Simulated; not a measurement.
# FeB2W2: properties at the relaxed cell

The task, for FeB2W2: relax it again with other functionals.

Method: DFT PBE, scalar-relativistic, plane waves, PAW.

2 further runs of the same task are left out: 1 that didn't finish, 1 set aside as unsound or not needed.

### Step 1. The system as given

Symmetry: Immm, No. 71, orthorhombic system. The conventional cell has a = 3.166 Å, b = 4.585 Å, c = 7.139 Å, α = 90.00°, β = 90.00°, γ = 90.00°. Around Fe (site symmetry mmm) lie 4 B at 2.08 Å. B (site symmetry m2m) has 1 B at 1.88 Å and 2 Fe at 2.08 Å and 6 W at 2.34 to 2.52 Å as nearest neighbours. W (site symmetry mm2) is surrounded by 6 B at 2.34 to 2.52 Å and 4 Fe at 2.65 to 2.71 Å.

Structure file:

```xyz
5
Lattice="-1.5832 2.2925 3.5695 1.5832 -2.2925 3.5695 1.5832 2.2925 -3.5695" Properties=species:S:1:pos:R:3 pbc="T T T"
Fe    0.0000    0.0000    0.0000
B     0.0000    0.9413    3.5695
B     1.5832    1.3512    0.0000
W     0.0000    2.2925    1.4479
W     1.5832    0.0000    2.1216
```

It goes back to an entry of the Materials Project, which need not be the stable form.

It is the result of an earlier relaxation at this level (volume 10.36 Å³/atom; gap on the mesh: none (metal)).

### Step 2. The cell under LDA

input.yaml reads:

```yaml
crystal:
  lattice:
    - [-1.5832322307, 2.2925000366, 3.5694868005]
    - [1.5832322307, -2.2925000366, 3.5694868005]
    - [1.5832322307, 2.2925000366, -3.5694868005]
  atoms:
    - { symbol: Fe, position: [0.0, 0.0, 0.0] }
    - { symbol: B, position: [0.7052920716, 0.5, 0.2052920716] }
    - { symbol: B, position: [0.2947079284, 0.5, 0.7947079284] }
    - { symbol: W, position: [0.7028166373, 0.2028166373, 0.5] }
    - { symbol: W, position: [0.2971833627, 0.7971833627, 0.5] }
basis:
  ecutwfc: 420
kpoints:
  mp_grid: { grid: [14, 14, 14] }
hamiltonian:
  xc: lda
scf:
  occupations: { method: gaussian, width: 0.1 }
output:
  forces: true
  stress: true
  eigenvalues: true
  write_density: true
  write_potential: true
  elf: true
  volumetric_format: npy
relax:
  adjacent_minimum: "off"
  f_tol: 0.005
  max_steps: 50
  cell: { stress_tol: 0.05 }
```

The run is started by

```console
> dft run input.yaml --threads 1 --pin off --max-ram 2560MiB --backend cpu --events-out ev --progress --plain --runs-dir out
```

The program printed:

```text
Warning: RAYON_NUM_THREADS=1 ignored (pool sized by the plan → 1); use --threads N
Engine: dft, x86_64-unknown-linux-gnu
Pseudopotentials: kind: paw
Pseudopotential: Fe, paw, valence charge 16, recommended cutoff 420 eV (normal), Fe.paw
Pseudopotential: B, paw, valence charge 3, recommended cutoff 420 eV (normal), B.paw
Pseudopotential: W, paw, valence charge 14, recommended cutoff 420 eV (normal), W.paw
Functional definition: SPW92
  exchange = slater_x
  correlation = pw_c
Crystal: 5 atoms, lattice volume = 51.823 Å³
Basis set: ecut = 420 eV, 1017 PW (Γ)
Bands: 30, of which v1, the nominal top of the filled ones, is band 25 counted from 1 (24 counted from 0)
Symmetry: 8 space group operations
Space group: Immm (ITA 71), of the structure as read, at distance tolerance 3.7e-5 Å
k-points: 428 of 2744
Non-local potential: Fe, projectors of the file, l = 0: 3, l = 1: 2, l = 2: 3, l = 3: 1
Non-local potential: B, projectors of the file, l = 0: 2, l = 1: 2, l = 2: 1
Non-local potential: W, projectors of the file, l = 0: 3, l = 1: 2, l = 2: 2, l = 3: 1
PAW form: soft (Blöchl's): semilocal exchange-correlation on the pseudo side does not see the compensation charge
PAW frozen core: Fe, regenerated for the run's functional, and the local potential with it (the file was generated under x = pbe(κ = 0.804, μ = 0.2195149727645171), c = pbe(β = 0.06672455060314922))
PAW frozen core: B, regenerated for the run's functional, and the local potential with it (the file was generated under x = pbe(κ = 0.804, μ = 0.2195149727645171), c = pbe(β = 0.06672455060314922))
PAW frozen core: W, regenerated for the run's functional, and the local potential with it (the file was generated under x = pbe(κ = 0.804, μ = 0.2195149727645171), c = pbe(β = 0.06672455060314922))
PAW one-centre angular grid: Fe, 590 points (default); XC on 64 Gauss nodes
PAW one-centre angular grid: B, 110 points (default); XC on 64 Gauss nodes
PAW one-centre angular grid: W, 590 points (default); XC on 64 Gauss nodes
Initial density: superposition of atomic densities (neutral atoms: chi_scale 0, normalization atom), corrected by the library's trained network
Initial wavefunctions: pseudopotential atomic-orbital guess
Functional: x = slater, c = lda
SCF iter   1: F=—  HF=-24981.718080 eV  |F-HF|=—  |Δ(HF+E_count)|=         —  Δρ=1.35e-2  dr2=7.51e-2  ethr=1.77e-3  ⟨swp⟩=5.3  Hψ=48155  notcnv=0
preconditioner: auto → Kerker (q_TF=auto, 2.712 Å⁻¹)  [metal: Δε(μ)=0.006 eV  Ē_g=6.027 eV  σ=0.100 eV  W_gap=0.03  n_scr=14 (ndim 8)  ℏωp=26.3 eV  f_vac=0.000  D(μ)=2.66/eV (n_scr^D=28)]
SCF iter   2: F=—  HF=-24981.711236 eV  |F-HF|=—  |Δ(HF+E_count)|=   6.84e-3  Δρ=6.41e-3  dr2=1.72e-2  ethr=1.50e-4  ⟨swp⟩=1.6  Hψ=16675  notcnv=0
SCF iter   3: F=—  HF=-24981.708770 eV  |F-HF|=—  |Δ(HF+E_count)|=   2.47e-3  Δρ=9.38e-4  dr2=3.15e-4  ethr=3.44e-5  ⟨swp⟩=2.2  Hψ=16410  notcnv=0
SCF iter   4: F=—  HF=-24981.708742 eV  |F-HF|=—  |Δ(HF+E_count)|=   2.86e-5  Δρ=1.87e-4  dr2=1.02e-5  ethr=6.29e-7  ⟨swp⟩=2.0  Hψ=17349  notcnv=0
SCF iter   5: F=—  HF=-24981.708741 eV  |F-HF|=—  |Δ(HF+E_count)|=   9.87e-7  Δρ=2.75e-5  dr2=2.14e-7  ethr=2.04e-8  ⟨swp⟩=2.1  Hψ=16509  notcnv=0
SCF iter   6: F=-24981.708741 eV  HF=-24981.708741 eV  |F-HF|=6.00e-8  |Δ(HF+E_count)|=   1.63e-8  Δρ=1.46e-5  dr2=8.19e-8  ethr=2.00e-10  ⟨swp⟩=11.0  Hψ=89097  notcnv=0
SCF 1 converged in 6 iterations: F = -24981.708741 eV  dr2 = 8.19e-8
relax step   1: F+E_penalty+E_count = -24981.70874080 eV  Δ(F+E_penalty+E_count) = +0.000e0 eV  max|allowed force component| = 4.518e-2 eV/Å  Δτ_max = 0.0000 Å  P = -14.938 GPa  Ω = 51.823 Å³  (6 SCF iters, dr2 threshold 1.00e-7 eV, accepted)
Crystal: 5 atoms, lattice volume = 48.771 Å³
Basis set: ecut = 420 eV, 961 PW (Γ)
Initial density: handed on by an earlier stage of this run
Initial wavefunctions: those handed on with the density
iter 1 solved again at ethr=1.84e-4 eV; its pass at ethr=3.10e-3 eV (dr2=9.21e-2 eV) is discarded
SCF iter   1: F=—  HF=-24981.812881 eV  |F-HF|=—  |Δ(HF+E_count)|=         —  Δρ=1.00e-2  dr2=9.32e-2  ethr=1.84e-4  ⟨swp⟩=1.0  Hψ=66163  notcnv=0
preconditioner: auto → Kerker (q_TF=auto, 2.740 Å⁻¹)  [metal: Δε(μ)=0.001 eV  Ē_g=6.483 eV  σ=0.100 eV  W_gap=0.01  n_scr=14 (ndim 8)  ℏωp=27.1 eV  f_vac=0.000  D(μ)=2.29/eV (n_scr^D=16)]
SCF iter   2: F=—  HF=-24981.796923 eV  |F-HF|=—  |Δ(HF+E_count)|=   1.60e-2  Δρ=5.71e-3  dr2=3.13e-2  ethr=1.84e-4  ⟨swp⟩=1.8  Hψ=13910  notcnv=0
SCF iter   3: F=—  HF=-24981.790628 eV  |F-HF|=—  |Δ(HF+E_count)|=   6.30e-3  Δρ=7.86e-4  dr2=6.00e-4  ethr=6.26e-5  ⟨swp⟩=2.0  Hψ=17570  notcnv=0
SCF iter   4: F=—  HF=-24981.790467 eV  |F-HF|=—  |Δ(HF+E_count)|=   1.61e-4  Δρ=3.52e-4  dr2=8.12e-5  ethr=1.20e-6  ⟨swp⟩=2.0  Hψ=18143  notcnv=0
SCF iter   5: F=—  HF=-24981.790461 eV  |F-HF|=—  |Δ(HF+E_count)|=   5.69e-6  Δρ=1.40e-4  dr2=7.58e-6  ethr=1.62e-7  ⟨swp⟩=2.1  Hψ=16155  notcnv=0
SCF iter   6: F=—  HF=-24981.790461 eV  |F-HF|=—  |Δ(HF+E_count)|=   8.46e-7  Δρ=3.35e-5  dr2=6.14e-7  ethr=1.52e-8  ⟨swp⟩=2.3  Hψ=17278  notcnv=0
SCF iter   7: F=-24981.790460 eV  HF=-24981.790460 eV  |F-HF|=4.48e-8  |Δ(HF+E_count)|=   1.29e-7  Δρ=9.42e-6  dr2=6.33e-8  ethr=1.00e-9  ⟨swp⟩=9.8  Hψ=91791  notcnv=0
SCF 2 converged in 7 iterations: F = -24981.790460 eV  dr2 = 6.33e-8
relax step   2: F+E_penalty+E_count = -24981.79046036 eV  Δ(F+E_penalty+E_count) = -8.172e-2 eV  max|allowed force component| = 1.157e-1 eV/Å  Δτ_max = 0.0083 Å  P = +6.832 GPa  Ω = 48.771 Å³  energy of the carried Pulay correction = +3.100e-3 eV  (7 SCF iters, dr2 threshold 5.00e-7 eV, accepted)
Crystal: 5 atoms, lattice volume = 49.695 Å³
Basis set: ecut = 420 eV, 977 PW (Γ)
iter 1 solved again at ethr=2.90e-5 eV; its pass at ethr=3.10e-3 eV (dr2=1.45e-2 eV) is discarded
SCF iter   1: F=—  HF=-24981.820013 eV  |F-HF|=—  |Δ(HF+E_count)|=         —  Δρ=4.16e-3  dr2=1.46e-2  ethr=2.90e-5  ⟨swp⟩=1.1  Hψ=72157  notcnv=0
preconditioner: auto → Kerker (q_TF=auto, 2.731 Å⁻¹)  [metal: Δε(μ)=0.001 eV  Ē_g=6.298 eV  σ=0.100 eV  W_gap=0.00  n_scr=14 (ndim 8)  ℏωp=26.9 eV  f_vac=0.000  D(μ)=2.36/eV (n_scr^D=16)]
SCF iter   2: F=—  HF=-24981.817748 eV  |F-HF|=—  |Δ(HF+E_count)|=   2.26e-3  Δρ=2.31e-3  dr2=4.75e-3  ethr=2.90e-5  ⟨swp⟩=1.2  Hψ=12970  notcnv=0
SCF iter   3: F=—  HF=-24981.816766 eV  |F-HF|=—  |Δ(HF+E_count)|=   9.82e-4  Δρ=3.35e-4  dr2=9.27e-5  ethr=9.50e-6  ⟨swp⟩=2.0  Hψ=17281  notcnv=0
SCF iter   4: F=—  HF=-24981.816740 eV  |F-HF|=—  |Δ(HF+E_count)|=   2.57e-5  Δρ=1.15e-4  dr2=6.27e-6  ethr=1.85e-7  ⟨swp⟩=2.0  Hψ=18192  notcnv=0
SCF iter   5: F=—  HF=-24981.816739 eV  |F-HF|=—  |Δ(HF+E_count)|=   1.32e-6  Δρ=4.84e-5  dr2=9.07e-7  ethr=1.25e-8  ⟨swp⟩=2.1  Hψ=18019  notcnv=0
SCF iter   6: F=-24981.816738 eV  HF=-24981.816738 eV  |F-HF|=6.28e-8  |Δ(HF+E_count)|=   1.53e-7  Δρ=1.21e-5  dr2=8.50e-8  ethr=1.00e-9  ⟨swp⟩=9.9  Hψ=90205  notcnv=0
SCF 3 converged in 6 iterations: F = -24981.816738 eV  dr2 = 8.50e-8
relax step   3: F+E_penalty+E_count = -24981.81673832 eV  Δ(F+E_penalty+E_count) = -2.628e-2 eV  max|allowed force component| = 1.014e-1 eV/Å  Δτ_max = 0.0016 Å  P = -0.584 GPa  Ω = 49.695 Å³  energy of the carried Pulay correction = +2.141e-3 eV  (6 SCF iters, dr2 threshold 5.00e-7 eV, accepted)
[... 12 lines left out ...]
relax step   4: F+E_penalty+E_count = -24981.81741087 eV  Δ(F+E_penalty+E_count) = -6.726e-4 eV  max|allowed force component| = 3.437e-2 eV/Å  Δτ_max = 0.0034 Å  P = -0.190 GPa  Ω = 49.650 Å³  energy of the carried Pulay correction = +2.188e-3 eV  (6 SCF iters, dr2 threshold 5.00e-7 eV, accepted)
[... 12 lines left out ...]
relax step   5: F+E_penalty+E_count = -24981.81753965 eV  Δ(F+E_penalty+E_count) = -1.288e-4 eV  max|allowed force component| = 9.531e-3 eV/Å  Δτ_max = 0.0027 Å  P = -0.019 GPa  Ω = 49.627 Å³  energy of the carried Pulay correction = +2.212e-3 eV  (6 SCF iters, dr2 threshold 3.73e-7 eV, accepted)
[... 11 lines left out ...]
relax step   6: F+E_penalty+E_count = -24981.81754846 eV  Δ(F+E_penalty+E_count) = -8.813e-6 eV  max|allowed force component| = 3.447e-4 eV/Å  Δτ_max = 0.0006 Å  P = -0.002 GPa  Ω = 49.625 Å³  energy of the carried Pulay correction = +2.213e-3 eV  (6 SCF iters, dr2 threshold 6.53e-9 eV, accepted)
[... 10 lines left out ...]
relax step   7: F+E_penalty+E_count = -24981.81568491 eV  Δ(F+E_penalty+E_count) = +1.864e-3 eV  max|allowed force component| = 2.078e-4 eV/Å  Δτ_max = 0.0000 Å  P = -0.048 GPa  Ω = 49.625 Å³  stress off target by 5.09e-2 GPa  SCF on the basis re-selected at this cell (its energy is not comparable with the rows above)  (6 SCF iters)
[... 14 lines left out ...]
relax step   8: F+E_penalty+E_count = -24981.81569266 eV  Δ(F+E_penalty+E_count) = -7.752e-6 eV  max|allowed force component| = 2.295e-5 eV/Å  Δτ_max = 0.0000 Å  P = -0.000 GPa  Ω = 49.619 Å³  energy of the carried Pulay correction = +6.789e-6 eV  (6 SCF iters, accepted)
iter 1 solved again at ethr=1.50e-7 eV; its pass at ethr=3.10e-3 eV (dr2=7.50e-5 eV) is discarded
SCF iter   1: F=—  HF=-24981.815686 eV  |F-HF|=—  |Δ(HF+E_count)|=         —  Δρ=1.42e-6  dr2=5.24e-10  ethr=1.50e-7  ⟨swp⟩=3.7  Hψ=80185  notcnv=0
eigensolver tolerance schedule: the retry pair's looser diagonalisation over-reported the residual by 143222.86 of it (diagonalisation noise at an unbounded share of the residual, at the tolerance the schedule requests for it); recorded, not acted on — ethr = c·dr2/N_el stays at c = 1.0e-1
SCF iter   2: F=—  HF=-24981.815687 eV  |F-HF|=—  |Δ(HF+E_count)|=   1.08e-6  Δρ=6.00e-7  dr2=1.03e-10  ethr=1.05e-12  ⟨swp⟩=4.2  Hψ=37430  notcnv=0
iter 3 did not close the SCF: its close was put off for the readings that it lacked (scf_convergence_deferred on its scf_iter line)
SCF iter   3: F=-24981.815687 eV  HF=-24981.815687 eV  |F-HF|=2.91e-11  |Δ(HF+E_count)|=  1.82e-11  Δρ=3.39e-7  dr2=3.27e-11  ethr=1.00e-12  ⟨swp⟩=1.0  Hψ=12840  notcnv=0
iter 4 did not close the SCF: its close was put off for the readings that it lacked (scf_convergence_deferred on its scf_iter line)
SCF iter   4: F=-24981.815687 eV  HF=-24981.815687 eV  |F-HF|=0.00e0  |Δ(HF+E_count)|=  1.82e-11  Δρ=5.14e-8  dr2=9.93e-13  ethr=1.00e-12  ⟨swp⟩=1.0  Hψ=12840  notcnv=0
iter 5 did not close the SCF: its close was put off for the readings that it lacked (scf_convergence_deferred on its scf_iter line)
SCF iter   5: F=-24981.815687 eV  HF=-24981.815687 eV  |F-HF|=7.28e-12  |Δ(HF+E_count)|=  7.28e-12  Δρ=1.82e-8  dr2=1.80e-13  ethr=1.00e-12  ⟨swp⟩=1.0  Hψ=12840  notcnv=0
iter 6 did not close the SCF: its close was put off for the readings that it lacked (scf_convergence_deferred on its scf_iter line)
SCF iter   6: F=-24981.815687 eV  HF=-24981.815687 eV  |F-HF|=1.46e-11  |Δ(HF+E_count)|=    0.00e0  Δρ=7.04e-9  dr2=1.35e-14  ethr=1.00e-12  ⟨swp⟩=1.0  Hψ=12840  notcnv=0
SCF iter   7: F=-24981.815687 eV  HF=-24981.815687 eV  |F-HF|=0.00e0  |Δ(HF+E_count)|=    0.00e0  Δρ=3.77e-9  dr2=4.31e-15  ethr=1.00e-12  ⟨swp⟩=3.0  Hψ=38128  notcnv=0
SCF 9 converged in 7 iterations: F = -24981.815687 eV  dr2 = 4.31e-15
relax step   9: F+E_penalty+E_count = -24981.81568701 eV  Δ(F+E_penalty+E_count) = +5.649e-6 eV  max|allowed force component| = 2.223e-5 eV/Å  Δτ_max = 0.0000 Å  P = -0.000 GPa  Ω = 49.619 Å³  stress off target by 6.25e-4 GPa  SCF on the basis re-selected at this cell (its energy is not comparable with the rows above)  (7 SCF iters)
basis re-selected at this cell: Δ(F+E_penalty+E_count) = +5.649e-6 eV, ΔP = -0.000 GPa vs the last step (what re-selecting the basis moved, of the pressure what is left beyond the Pulay correction that the steps carried, after the strain that the cell walked since its last selection, with what the two solves' SCF thresholds leave and, on support functions, any second-order correction that the steps lacked; it is no measure of the basis error at this ecutwfc). This SCF's stress stands 6.25e-4 GPa from its target on what of the cell is left free (relax.cell.stress_tol is 5.00e-2 GPa) and its largest allowed force component is 2.22e-5 eV/Å (relax.f_tol is 5.00e-3 eV/Å): within both
SCF converged after 7 iterations
Free energy (F): -24981.815687 eV
Harris-Foulkes:  -24981.815687 eV  (|F-HF|=0.00e0)
Internal energy: -24981.804066 eV  (E = F + TS)
E sigma→0 (E₀):  -24981.809877 eV
Entropy (-TS):   -0.011621 eV (-2.324 meV/atom)
Fermi energy:    21.804458 eV
--- Per-component energies (eV) ---
  E_band       = -267.784191
  E_kinetic    = 1369.072666
  E_local      = -3533.069407  (includes V_loc(G=0)·N_el)
  E_nonlocal   = 251.413454
  E_hartree    = 1461.351211
  E_xc         = -719.396162
  E_vxc        = -716.249967  (∫ρ·V_xc dr)
  E_paw        = -18067.699605  (= ΣΔE_a)
  E_vpaw       = -561.654003  (= ΣTr[D̂ρ^β])
  E_aug_tail   = 0.000641  (compensation charges beyond the density's cutoff)
  E_ewald      = -5744.536376
  E_core_change = 1.059510  (= ΣΔE_core)
  E_smearing   = -0.011621  (= −TS)
  E_closure    = -0.000000  (closes the sum)
  Σ components = -24981.815687   (vs F -24981.815687, Δ=0.00e0)
--- Forces (eV/Å), atoms counted from 1 ---
  atom   1  Fe     0.00000000    -0.00000000    -0.00000000
  atom   2  B     -0.00000000     0.00002223    -0.00000000
  atom   3  B      0.00000000    -0.00002223     0.00000000
  atom   4  W      0.00000000     0.00000000     0.00000680
  atom   5  W     -0.00000000    -0.00000000    -0.00000680
  max |Σ_I F_I| component: 2.78e-17 eV/Å
--- Stress (GPa, compression-positive) ---
       -0.000625      -0.000000       0.000000
       -0.000000      -0.000367       0.000000
        0.000000       0.000000      -0.000256
  P = ⅓ Tr σ = -0.0004 GPa (-0.004 kbar)
--- Band table (eV; the first three rows and the last of 428) ---
  k-point 0: bands = ["-64.3244", "-52.3639", "-52.2625", "-30.9770", "-30.7812", "-30.7298", "-16.9887", "-16.8343", "-16.5991", "-16.5681", "-16.3212", "-16.1944", "8.8891", "14.3372", "15.6516", "15.8803", "16.9438", "17.1856", "17.4131", "18.7311", "19.2333", "19.4866", "19.8905", "21.1874", "21.4846", "22.0438", "24.3069", "24.7460", "25.3407", "25.8048"]
  k-point 1: bands = ["-64.3243", "-52.3614", "-52.2640", "-30.9768", "-30.7810", "-30.7314", "-16.9702", "-16.8365", "-16.6170", "-16.5505", "-16.3453", "-16.2111", "9.0192", "14.1624", "15.8260", "16.0009", "16.6807", "17.2469", "17.6137", "18.5887", "19.1561", "19.6163", "19.8624", "21.2192", "21.4836", "21.8838", "24.3053", "24.6407", "25.1190", "26.1321"]
  k-point 2: bands = ["-64.3241", "-52.3541", "-52.2682", "-30.9764", "-30.7806", "-30.7356", "-16.9259", "-16.8431", "-16.6416", "-16.5189", "-16.4280", "-16.2417", "9.3921", "13.8129", "15.9367", "16.3295", "16.6292", "17.4052", "17.8002", "18.1884", "18.9239", "19.7799", "19.8457", "21.2634", "21.5790", "21.6275", "24.1703", "24.4057", "24.9358", "26.4393"]
  k-point 427: bands = ["-64.3243", "-52.3458", "-52.2812", "-30.9780", "-30.7781", "-30.7302", "-17.0195", "-16.9271", "-16.6367", "-16.4949", "-16.2833", "-16.1606", "11.1449", "13.1953", "13.8108", "16.7631", "16.8156", "16.9610", "18.6579", "19.1298", "19.3044", "19.6951", "20.0505", "20.9037", "21.5822", "21.9651", "22.1934", "22.2859", "23.8875", "24.2214"]
--- Relaxed structure (7 steps of the walk, 7 accepted, 2 SCFs on fresh bases) ---
  F+E_penalty+E_count = -24981.81568701 eV   max|allowed force component| = 2.223e-5 eV/Å   (the final SCF, on the basis selected at the relaxed cell)
  cell:  # Å, volume = 49.6187 Å³
    - [-1.5610201109008965, 2.2583393022590483, 3.5187428580261058]
    - [1.5610201109008965, -2.2583393022590483, 3.5187428580261058]
    - [1.5610201109008965, 2.2583393022590483, -3.5187428580261058]
  atoms:
    - { symbol: Fe, position: [-1.3447701248724628e-20, -1.8177045437060868e-20, 4.7293441883364326e-21] }
    - { symbol: B, position: [0.7064134971979233, 0.5, 0.2064134971979233] }
    - { symbol: B, position: [0.2935865028020767, 0.5, 0.7935865028020768] }
    - { symbol: W, position: [0.7031939444671973, 0.20319394446719732, 0.49999999999999994] }
    - { symbol: W, position: [0.29680605553280265, 0.7968060555328027, 0.5] }
```

Run time: 1.7 min. Hardware: 1 thread of AMD EPYC 9R45 (Zen 5), shared host; peak memory 0.83 GiB.

Step by step:

```
step  E - E(step 1) (eV/cell)  largest force component (eV/Å)  pressure (GPa)  volume (Å³)
   1                   0.0000                          0.0452          -14.94        51.82
   2                  -0.0817                          0.1157            6.83        48.77
   3                  -0.1080                          0.1014           -0.58        49.70
   4                  -0.1087                          0.0344           -0.19        49.65
   5                  -0.1088                          0.0095           -0.02        49.63
   6                  -0.1088                          0.0003            0.00        49.62
   7                  -0.1069                          0.0002           -0.05        49.62
   8                  -0.1070                          0.0000            0.00        49.62
   9                  -0.1069                          0.0000            0.00        49.62
```

Step 1 is the start. Steps 7, 9 each repeat the geometry before them on a plane-wave basis chosen anew, so the energy can jump there without any move.

Lengths and angles in the start's conventional setting:

|  | before | after | change |
| --- | --- | --- | --- |
| a (Å) | 3.166 | 3.122 | -1.4 % |
| b (Å) | 4.585 | 4.517 | -1.5 % |
| c (Å) | 7.139 | 7.037 | -1.4 % |
| volume (Å³/atom) | 10.36 | 9.92 | -4.3 % |
| shortest distance (Å) | 1.883 | 1.865 | -1.0 % |
| space group (0.01 Å) | Immm | Immm | same |

The run keeps the 8 symmetry operations of the start, so it could not have lowered the symmetry.

Axes a, b and c in the maps are those of this run's conventional cell (a, b, c = 3.122, 4.517, 7.037 Å).

Density in a lattice plane of the grid's cell (edges 4.52 and 7.04 Å, at 0.000 of the third edge), which holds Fe and B and W.

Ten even steps from '0' (0.27 e/Å³) to '9' (35.47 e/Å³):
```
4200000000000002
0000000000000000
0000000111000000
0000001111100000
0000000111000000
0000000000000000
0000000000000000
0000000000000000
0000000000000000
0000000000000000
0000000000000000
0000000000000000
0000000000000000
0000000000000000
0000000111000000
0000001111100000
0000000111000000
0000000000000000
4200000000000002
9510000000000015
```
Columns run along the first of these edges and rows up along the second, over one cell in 16 and 20 even steps from the bottom left corner. Atoms in the plane (fractional): Fe at (0.00, 0.00), B at (0.21, 0.50), B at (0.79, 0.50), W at (0.50, 0.20), W at (0.50, 0.80).

ELF in the same plane.

Values, 12 rows by 8 columns:
```
0.45 0.21 0.33 0.21 0.44 0.21 0.33 0.21
0.29 0.38 0.23 0.69 0.28 0.69 0.23 0.38
0.36 0.42 0.21 0.68 0.44 0.68 0.21 0.42
0.38 0.48 0.44 0.17 0.33 0.17 0.43 0.48
0.62 0.59 0.55 0.54 0.30 0.54 0.55 0.59
0.73 0.14 0.00 0.56 0.30 0.56 0.00 0.14
0.62 0.59 0.55 0.54 0.30 0.54 0.55 0.59
0.38 0.48 0.43 0.17 0.33 0.17 0.44 0.48
0.36 0.42 0.21 0.68 0.44 0.68 0.21 0.42
0.29 0.38 0.23 0.69 0.28 0.69 0.23 0.38
0.45 0.21 0.33 0.21 0.44 0.21 0.33 0.21
0.89 0.47 0.23 0.38 0.34 0.38 0.23 0.47
```
Columns run along the first of these edges and rows up along the second, over one cell in 8 and 12 even steps from the bottom left corner. Atoms in the plane (fractional): Fe at (0.00, 0.00), B at (0.21, 0.50), B at (0.79, 0.50), W at (0.50, 0.20), W at (0.50, 0.80).

Both are smooth fields of the valence electrons: close to the nuclei they are not physical.

Outside the cores ELF peaks at 0.73 on the B–B line, 0.9 Å from B; 0.68 beside B, off the lines to its neighbours, 0.8 Å from B.

(Part 1 of 2 ends here.)
